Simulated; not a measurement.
# ZnB2H2O: a few dozen steps of dynamics

Aim: follow ZnB2H2O for 20 steps at constant energy (1500 K) and see how far bonds stretch and how energy moves between motion and potential.

Method: r2SCAN/def2-SVP with D4 dispersion; program: unnamed code, Gaussian basis.

## (1) The geometry

The structure was relaxed beforehand with PBE0-D4/def2-TZVP.

SMILES `[BH]1O[BH][Zn]1`, 6 atoms, charge 0, spin multiplicity 1.

Atoms are counted from 1 here; the program's logs count them from 0.

Bond lengths: B1–O2 1.387 Å, B1–Zn4 2.148 Å, B1–H5 1.197 Å, O2–B3 1.387 Å, B3–Zn4 2.148 Å, B3–H6 1.197 Å. Angles: O2–B1–Zn4 83.3°, O2–B1–H5 117.8°, Zn4–B1–H5 158.8°, B1–O2–B3 123.8°, O2–B3–Zn4 83.3°, O2–B3–H6 117.8°, Zn4–B3–H6 158.8°, B1–Zn4–B3 69.5°.

## (2) The run

The input, in.yaml:

```yaml
crystal:
  periodic: [false, false, false]
  atoms:
    - {symbol: B, position_ang: [-0.627193, 0.542081, -0.897440]}
    - {symbol: O, position_ang: [0.285908, 0.514741, 0.146410]}
    - {symbol: B, position_ang: [0.606465, -0.629057, 0.862721]}
    - {symbol: Zn, position_ang: [-0.811102, -1.552412, -0.460116]}
    - {symbol: H, position_ang: [-0.822298, 1.590105, -1.441754]}
    - {symbol: H, position_ang: [1.410420, -0.529459, 1.743878]}
basis:
  gaussian: {orbitals: def2-SVP}
hamiltonian: {xc: {name: r2SCAN}, dispersion: d4}
md: {timestep: 0.5 fs, n_steps: 20, ensemble: nve, temperature: 1500, initial_velocities: maxwell_boltzmann, seed: 827}
```

Started as:

```console
$ dft run in.yaml --threads 2 --pin off --events-out ev --progress --plain --max-ram 4352MiB
```

The log of the run:

```text
Functional definition: r2SCAN
  name "r2SCAN"
  cite "Furness, Kaplan, Ning, Perdew & Sun, J. Phys. Chem. Lett. 11, 8208 (2020) doi:10.1021/acs.jpclett.0c02405"
  cite "Furness, Kaplan, Ning, Perdew & Sun, J. Phys. Chem. Lett. 11, 9248 (2020) doi:10.1021/acs.jpclett.0c03077"
  parent r2scan
  parameter k0 = 0.174
  parameter k1 = 0.065
  parameter a1 = 4.9479
  exchange = r2scan_x(k0 = k0, k1 = k1, a1 = a1)
  correlation = r2scan_c
925 factors; their error is unknown
mean field evaluation 1: about -51831.1362 eV, gradient 6.0e1 eV
mean field evaluation 2: about -51764.9128 eV, gradient 1.7e2 eV
mean field evaluation 4: about -51838.3604 eV, gradient 1.7e1 eV
mean field evaluation 8: about -51838.7878 eV, gradient 2.1e-1 eV
mean field evaluation 16: about -51838.7466 eV, gradient 6.4e-5 eV
mean field -51838.74658134 eV, -1905.0387992999 hartree, gradient 5.6e-6 eV, S^2 0.000000; 0 other end points of the search recorded, 0 dependent functions left out
the calculation of the forces begins
reference -51838.74659418 eV, -1905.0387997717 hartree; 25, 25 occupied and 58, 58 virtual orbitals, 925 factors
md step     0: t =     0.00 fs  T =  1500.0 K  F+E_penalty+E_count = -51838.77051652 eV  E_kin = 0.775560 eV  conserved = -51837.99495653 eV  (29 SCF iters)
these checks for a lower state are left out or cut short: starts, cluster_reference, orbital_swaps, neighbouring_geometries, increment
925 factors; their error is unknown
mean field -51838.74273910 eV, -1905.0386580999 hartree, gradient 2.3e-5 eV, S^2 0.000000; 0 other end points of the search recorded, 0 dependent functions left out
the calculation of the forces begins
reference -51838.74275195 eV, -1905.0386585722 hartree; 25, 25 occupied and 58, 58 virtual orbitals, 925 factors
md step     1: t =     0.50 fs  T =  1492.6 K  F+E_penalty+E_count = -51838.76668245 eV  E_kin = 0.771718 eV  conserved = -51837.99496457 eV  (31 SCF iters, 3 dispersion substeps)
these checks for a lower state are left out or cut short: starts, cluster_reference, orbital_swaps, neighbouring_geometries, increment
925 factors; their error is unknown
mean field evaluation 32: about -51838.7229 eV, gradient 2.4e-5 eV
mean field -51838.72286979 eV, -1905.0379279163 hartree, gradient 2.4e-5 eV, S^2 0.000000; 0 other end points of the search recorded, 0 dependent functions left out
the calculation of the forces begins
reference -51838.72288265 eV, -1905.0379283889 hartree; 25, 25 occupied and 58, 58 virtual orbitals, 925 factors
md step     2: t =     1.00 fs  T =  1454.4 K  F+E_penalty+E_count = -51838.74682732 eV  E_kin = 0.751968 eV  conserved = -51837.99485957 eV  (32 SCF iters, 3 dispersion substeps)
these checks for a lower state are left out or cut short: starts, cluster_reference, orbital_swaps, neighbouring_geometries, increment
925 factors; their error is unknown
mean field -51838.68850927 eV, -1905.0366651906 hartree, gradient 2.5e-5 eV, S^2 0.000000; 0 other end points of the search recorded, 0 dependent functions left out
the calculation of the forces begins
reference -51838.68852214 eV, -1905.0366656634 hartree; 25, 25 occupied and 58, 58 virtual orbitals, 925 factors
md step     3: t =     1.50 fs  T =  1388.3 K  F+E_penalty+E_count = -51838.71248793 eV  E_kin = 0.717819 eV  conserved = -51837.99466939 eV  (32 SCF iters, 3 dispersion substeps)
these checks for a lower state are left out or cut short: starts, cluster_reference, orbital_swaps, neighbouring_geometries, increment
925 factors; their error is unknown
mean field -51838.64255452 eV, -1905.0349763845 hartree, gradient 2.5e-5 eV, S^2 0.000000; 0 other end points of the search recorded, 0 dependent functions left out
the calculation of the forces begins
reference -51838.64256739 eV, -1905.0349768575 hartree; 25, 25 occupied and 58, 58 virtual orbitals, 925 factors
md step     4: t =     2.00 fs  T =  1300.0 K  F+E_penalty+E_count = -51838.66656130 eV  E_kin = 0.672131 eV  conserved = -51837.99443029 eV  (32 SCF iters, 3 dispersion substeps)
these checks for a lower state are left out or cut short: starts, cluster_reference, orbital_swaps, neighbouring_geometries, increment
925 factors; their error is unknown
mean field -51838.58871908 eV, -1905.0329979686 hartree, gradient 2.5e-5 eV, S^2 0.000000; 0 other end points of the search recorded, 0 dependent functions left out
the calculation of the forces begins
reference -51838.58873195 eV, -1905.0329984417 hartree; 25, 25 occupied and 58, 58 virtual orbitals, 925 factors
md step     5: t =     2.50 fs  T =  1196.4 K  F+E_penalty+E_count = -51838.61275955 eV  E_kin = 0.618586 eV  conserved = -51837.99417397 eV  (31 SCF iters, 3 dispersion substeps)
these checks for a lower state are left out or cut short: starts, cluster_reference, orbital_swaps, neighbouring_geometries, increment
925 factors; their error is unknown
mean field -51838.53101604 eV, -1905.0308774210 hartree, gradient 2.6e-5 eV, S^2 0.000000; 0 other end points of the search recorded, 0 dependent functions left out
the calculation of the forces begins
reference -51838.53102891 eV, -1905.0308778942 hartree; 25, 25 occupied and 58, 58 virtual orbitals, 925 factors
md step     6: t =     3.00 fs  T =  1085.3 K  F+E_penalty+E_count = -51838.55509261 eV  E_kin = 0.561164 eV  conserved = -51837.99392880 eV  (30 SCF iters, 3 dispersion substeps)
these checks for a lower state are left out or cut short: starts, cluster_reference, orbital_swaps, neighbouring_geometries, increment
925 factors; their error is unknown
mean field evaluation 64: about -51838.4733 eV, gradient 2.3e-5 eV
mean field -51838.47329956 eV, -1905.0287563797 hartree, gradient 2.6e-5 eV, S^2 0.000000; 0 other end points of the search recorded, 0 dependent functions left out
the calculation of the forces begins
reference -51838.47331244 eV, -1905.0287568529 hartree; 25, 25 occupied and 58, 58 virtual orbitals, 925 factors
md step     7: t =     3.50 fs  T =   974.2 K  F+E_penalty+E_count = -51838.49741009 eV  E_kin = 0.503692 eV  conserved = -51837.99371776 eV  (31 SCF iters, 3 dispersion substeps)
these checks for a lower state are left out or cut short: starts, cluster_reference, orbital_swaps, neighbouring_geometries, increment
925 factors; their error is unknown
mean field -51838.41889560 eV, -1905.0267570711 hartree, gradient 2.6e-5 eV, S^2 0.000000; 0 other end points of the search recorded, 0 dependent functions left out
the calculation of the forces begins
reference -51838.41890848 eV, -1905.0267575443 hartree; 25, 25 occupied and 58, 58 virtual orbitals, 925 factors
md step     8: t =     4.00 fs  T =   869.3 K  F+E_penalty+E_count = -51838.44303319 eV  E_kin = 0.449477 eV  conserved = -51837.99355610 eV  (31 SCF iters, 3 dispersion substeps)
these checks for a lower state are left out or cut short: starts, cluster_reference, orbital_swaps, neighbouring_geometries, increment
925 factors; their error is unknown
mean field -51838.37034122 eV, -1905.0249727303 hartree, gradient 2.7e-5 eV, S^2 0.000000; 0 other end points of the search recorded, 0 dependent functions left out
the calculation of the forces begins
reference -51838.37035409 eV, -1905.0249732035 hartree; 25, 25 occupied and 58, 58 virtual orbitals, 925 factors
md step     9: t =     4.50 fs  T =   775.6 K  F+E_penalty+E_count = -51838.39449558 eV  E_kin = 0.401041 eV  conserved = -51837.99345482 eV  (32 SCF iters, 3 dispersion substeps)
these checks for a lower state are left out or cut short: starts, cluster_reference, orbital_swaps, neighbouring_geometries, increment
925 factors; their error is unknown
mean field -51838.32921213 eV, -1905.0234612641 hartree, gradient 2.7e-5 eV, S^2 0.000000; 0 other end points of the search recorded, 0 dependent functions left out
the calculation of the forces begins
reference -51838.32922500 eV, -1905.0234617372 hartree; 25, 25 occupied and 58, 58 virtual orbitals, 925 factors
md step    10: t =     5.00 fs  T =   696.2 K  F+E_penalty+E_count = -51838.35337206 eV  E_kin = 0.359954 eV  conserved = -51837.99341856 eV  (32 SCF iters, 3 dispersion substeps)
these checks for a lower state are left out or cut short: starts, cluster_reference, orbital_swaps, neighbouring_geometries, increment
925 factors; their error is unknown
mean field -51838.29604589 eV, -1905.0222424275 hartree, gradient 2.7e-5 eV, S^2 0.000000; 0 other end points of the search recorded, 0 dependent functions left out
the calculation of the forces begins
reference -51838.29605876 eV, -1905.0222429005 hartree; 25, 25 occupied and 58, 58 virtual orbitals, 925 factors
md step    11: t =     5.50 fs  T =   632.0 K  F+E_penalty+E_count = -51838.32020185 eV  E_kin = 0.326755 eV  conserved = -51837.99344642 eV  (32 SCF iters, 3 dispersion substeps)
these checks for a lower state are left out or cut short: starts, cluster_reference, orbital_swaps, neighbouring_geometries, increment
925 factors; their error is unknown
mean field evaluation 96: about -51838.3095 eV, gradient 7.1e-1 eV
mean field -51838.27036715 eV, -1905.0212987511 hartree, gradient 2.7e-5 eV, S^2 0.000000; 0 other end points of the search recorded, 0 dependent functions left out
the calculation of the forces begins
reference -51838.27038002 eV, -1905.0212992239 hartree; 25, 25 occupied and 58, 58 virtual orbitals, 925 factors
md step    12: t =     6.00 fs  T =   582.1 K  F+E_penalty+E_count = -51838.29451288 eV  E_kin = 0.300983 eV  conserved = -51837.99353022 eV  (32 SCF iters, 3 dispersion substeps)
these checks for a lower state are left out or cut short: starts, cluster_reference, orbital_swaps, neighbouring_geometries, increment
925 factors; their error is unknown
mean field -51838.25083390 eV, -1905.0205809174 hartree, gradient 2.7e-5 eV, S^2 0.000000; 0 other end points of the search recorded, 0 dependent functions left out
the calculation of the forces begins
reference -51838.25084676 eV, -1905.0205813900 hartree; 25, 25 occupied and 58, 58 virtual orbitals, 925 factors
md step    13: t =     6.50 fs  T =   544.1 K  F+E_penalty+E_count = -51838.27496679 eV  E_kin = 0.281314 eV  conserved = -51837.99365273 eV  (32 SCF iters, 3 dispersion substeps)
these checks for a lower state are left out or cut short: starts, cluster_reference, orbital_swaps, neighbouring_geometries, increment
925 factors; their error is unknown
mean field -51838.23552169 eV, -1905.0200182041 hartree, gradient 2.7e-5 eV, S^2 0.000000; 0 other end points of the search recorded, 0 dependent functions left out
the calculation of the forces begins
reference -51838.23553454 eV, -1905.0200186764 hartree; 25, 25 occupied and 58, 58 virtual orbitals, 925 factors
md step    14: t =     7.00 fs  T =   514.2 K  F+E_penalty+E_count = -51838.25964201 eV  E_kin = 0.265854 eV  conserved = -51837.99378763 eV  (32 SCF iters, 3 dispersion substeps)
these checks for a lower state are left out or cut short: starts, cluster_reference, orbital_swaps, neighbouring_geometries, increment
925 factors; their error is unknown
mean field -51838.22234888 eV, -1905.0195341121 hartree, gradient 2.7e-5 eV, S^2 0.000000; 0 other end points of the search recorded, 0 dependent functions left out
the calculation of the forces begins
reference -51838.22236172 eV, -1905.0195345843 hartree; 25, 25 occupied and 58, 58 virtual orbitals, 925 factors
md step    15: t =     7.50 fs  T =   488.5 K  F+E_penalty+E_count = -51838.24645869 eV  E_kin = 0.252558 eV  conserved = -51837.99390097 eV  (32 SCF iters, 3 dispersion substeps)
these checks for a lower state are left out or cut short: starts, cluster_reference, orbital_swaps, neighbouring_geometries, increment
925 factors; their error is unknown
mean field evaluation 128: about -51838.2096 eV, gradient 2.7e-4 eV
mean field -51838.20961365 eV, -1905.0190661012 hartree, gradient 2.7e-5 eV, S^2 0.000000; 0 other end points of the search recorded, 0 dependent functions left out
the calculation of the forces begins
reference -51838.20962649 eV, -1905.0190665732 hartree; 25, 25 occupied and 58, 58 virtual orbitals, 925 factors
md step    16: t =     8.00 fs  T =   463.7 K  F+E_penalty+E_count = -51838.23371572 eV  E_kin = 0.239759 eV  conserved = -51837.99395669 eV  (34 SCF iters, 3 dispersion substeps)
these checks for a lower state are left out or cut short: starts, cluster_reference, orbital_swaps, neighbouring_geometries, increment
925 factors; their error is unknown
mean field -51838.19655103 eV, -1905.0185860589 hartree, gradient 2.7e-5 eV, S^2 0.000000; 0 other end points of the search recorded, 0 dependent functions left out
the calculation of the forces begins
reference -51838.19656387 eV, -1905.0185865307 hartree; 25, 25 occupied and 58, 58 virtual orbitals, 925 factors
md step    17: t =     8.50 fs  T =   438.5 K  F+E_penalty+E_count = -51838.22064816 eV  E_kin = 0.226721 eV  conserved = -51837.99392678 eV  (32 SCF iters, 3 dispersion substeps)
these checks for a lower state are left out or cut short: starts, cluster_reference, orbital_swaps, neighbouring_geometries, increment
925 factors; their error is unknown
mean field -51838.18374228 eV, -1905.0181153460 hartree, gradient 2.7e-5 eV, S^2 0.000000; 0 other end points of the search recorded, 0 dependent functions left out
the calculation of the forces begins
reference -51838.18375512 eV, -1905.0181158177 hartree; 25, 25 occupied and 58, 58 virtual orbitals, 925 factors
925 factors; their error is unknown
mean field evaluation 160: about -51838.1837 eV, gradient 1.4e-3 eV
mean field -51838.18374228 eV, -1905.0181153460 hartree, gradient 2.7e-5 eV, S^2 0.000000; 1 other end points of the search recorded, 0 dependent functions left out
the calculation of the forces begins
reference -51838.18375512 eV, -1905.0181158177 hartree; 25, 25 occupied and 58, 58 virtual orbitals, 925 factors
md step    18: t =     9.00 fs  T =   414.0 K  F+E_penalty+E_count = -51838.20783684 eV  E_kin = 0.214031 eV  conserved = -51837.99380567 eV  (32 SCF iters, 3 dispersion substeps)
these checks for a lower state are left out or cut short: starts, cluster_reference, orbital_swaps, neighbouring_geometries, increment
925 factors; their error is unknown
mean field -51838.17316067 eV, -1905.0177264788 hartree, gradient 2.7e-5 eV, S^2 0.000000; 0 other end points of the search recorded, 0 dependent functions left out
the calculation of the forces begins
reference -51838.17317350 eV, -1905.0177269505 hartree; 25, 25 occupied and 58, 58 virtual orbitals, 925 factors
md step    19: t =     9.50 fs  T =   393.8 K  F+E_penalty+E_count = -51838.19725443 eV  E_kin = 0.203632 eV  conserved = -51837.99362236 eV  (31 SCF iters, 3 dispersion substeps)
these checks for a lower state are left out or cut short: starts, cluster_reference, orbital_swaps, neighbouring_geometries, increment
925 factors; their error is unknown
mean field -51838.16769624 eV, -1905.0175256649 hartree, gradient 2.7e-5 eV, S^2 0.000000; 0 other end points of the search recorded, 0 dependent functions left out
the calculation of the forces begins
reference -51838.16770908 eV, -1905.0175261366 hartree; 25, 25 occupied and 58, 58 virtual orbitals, 925 factors
925 factors; their error is unknown
mean field evaluation 192: about -51838.2094 eV, gradient 2.1e-2 eV
mean field -51838.16769624 eV, -1905.0175256649 hartree, gradient 2.7e-5 eV, S^2 0.000000; 1 other end points of the search recorded, 0 dependent functions left out
the calculation of the forces begins
reference -51838.16770908 eV, -1905.0175261366 hartree; 25, 25 occupied and 58, 58 virtual orbitals, 925 factors
md step    20: t =    10.00 fs  T =   383.6 K  F+E_penalty+E_count = -51838.19179036 eV  E_kin = 0.198352 eV  conserved = -51837.99343854 eV  (30 SCF iters, 3 dispersion substeps)
Total energy: -51838.19180320 eV, -1905.0184115791 hartree
Atom 0 at    -0.663129     0.616026    -0.912013 Å, force     1.500175    -1.449264     1.309842 eV/Å
Atom 1 at     0.363740     0.582963     0.218139 Å, force    -2.364231     0.330176    -3.004831 eV/Å
Atom 2 at     0.635129    -0.608910     0.812085 Å, force    -0.946188    -0.242559    -0.021602 eV/Å
Atom 3 at    -0.825387    -1.584875    -0.464680 Å, force     0.492792     1.128974     0.130776 eV/Å
Atom 4 at    -0.791194     1.529579    -1.681155 Å, force     0.167940     0.612387     0.405450 eV/Å
Atom 5 at     1.148503    -0.455204     1.840129 Å, force     1.149512    -0.379714     1.180365 eV/Å
Dipole moment:    -0.223145    -0.274569    -0.178285 e Å
```

Run time: 56 s. Hardware: 2 threads of Arm Neoverse V1, shared host.

## (3) Frames and traces

Every 1 steps, with energies from the start:

| time (fs) | T (K) | potential (meV) | conserved (meV) | B1–O2 (Å) |
| --- | --- | --- | --- | --- |
| 0.0 | 1500 | 0.0 | 0.00 | 1.387 |
| 0.5 | 1493 | 3.8 | -0.01 | 1.400 |
| 1.0 | 1454 | 23.7 | 0.10 | 1.412 |
| 1.5 | 1388 | 58.0 | 0.29 | 1.424 |
| 2.0 | 1300 | 104.0 | 0.53 | 1.436 |
| 2.5 | 1196 | 157.8 | 0.78 | 1.447 |
| 3.0 | 1085 | 215.4 | 1.03 | 1.458 |
| 3.5 | 974 | 273.1 | 1.24 | 1.469 |
| 4.0 | 869 | 327.5 | 1.40 | 1.478 |
| 4.5 | 776 | 376.0 | 1.50 | 1.487 |
| 5.0 | 696 | 417.1 | 1.54 | 1.495 |
| 5.5 | 632 | 450.3 | 1.51 | 1.503 |
| 6.0 | 582 | 476.0 | 1.43 | 1.509 |
| 6.5 | 544 | 495.5 | 1.30 | 1.515 |
| 7.0 | 514 | 510.9 | 1.17 | 1.520 |
| 7.5 | 488 | 524.1 | 1.06 | 1.523 |
| 8.0 | 464 | 536.8 | 1.00 | 1.526 |
| 8.5 | 438 | 549.9 | 1.03 | 1.528 |
| 9.0 | 414 | 562.7 | 1.15 | 1.529 |
| 9.5 | 394 | 573.3 | 1.34 | 1.529 |
| 10.0 | 384 | 578.7 | 1.52 | 1.527 |

Positions (Å) and forces (eV/Å) at 10.0 fs:

```xyz
6

B    -0.663    0.616   -0.912    1.500   -1.449    1.310
O     0.364    0.583    0.218   -2.364    0.330   -3.005
B     0.635   -0.609    0.812   -0.946   -0.243   -0.022
Zn   -0.825   -1.585   -0.465    0.493    1.129    0.131
H    -0.791    1.530   -1.681    0.168    0.612    0.405
H     1.149   -0.455    1.840    1.150   -0.380    1.180
```

## (4) Results

| quantity | value |
| --- | --- |
| length | 20 steps of 0.5 fs |
| temperature, first and last frame | 1500, 384 K |
| temperature, second half | mean 505 K, from 384 to 696 K |
| swing of the potential | 579 meV |
| largest change of the conserved energy | 1.54 meV |
| range of B1–O2 | 1.387 to 1.529 Å |

What this shows: The conserved energy moves by 1.54 meV, 0.3 % of the potential's swing, so the step is short enough for this stretch. B1–O2 swings most, by 0.14 Å; no bond breaks. A run of 10 fs gives no averages.
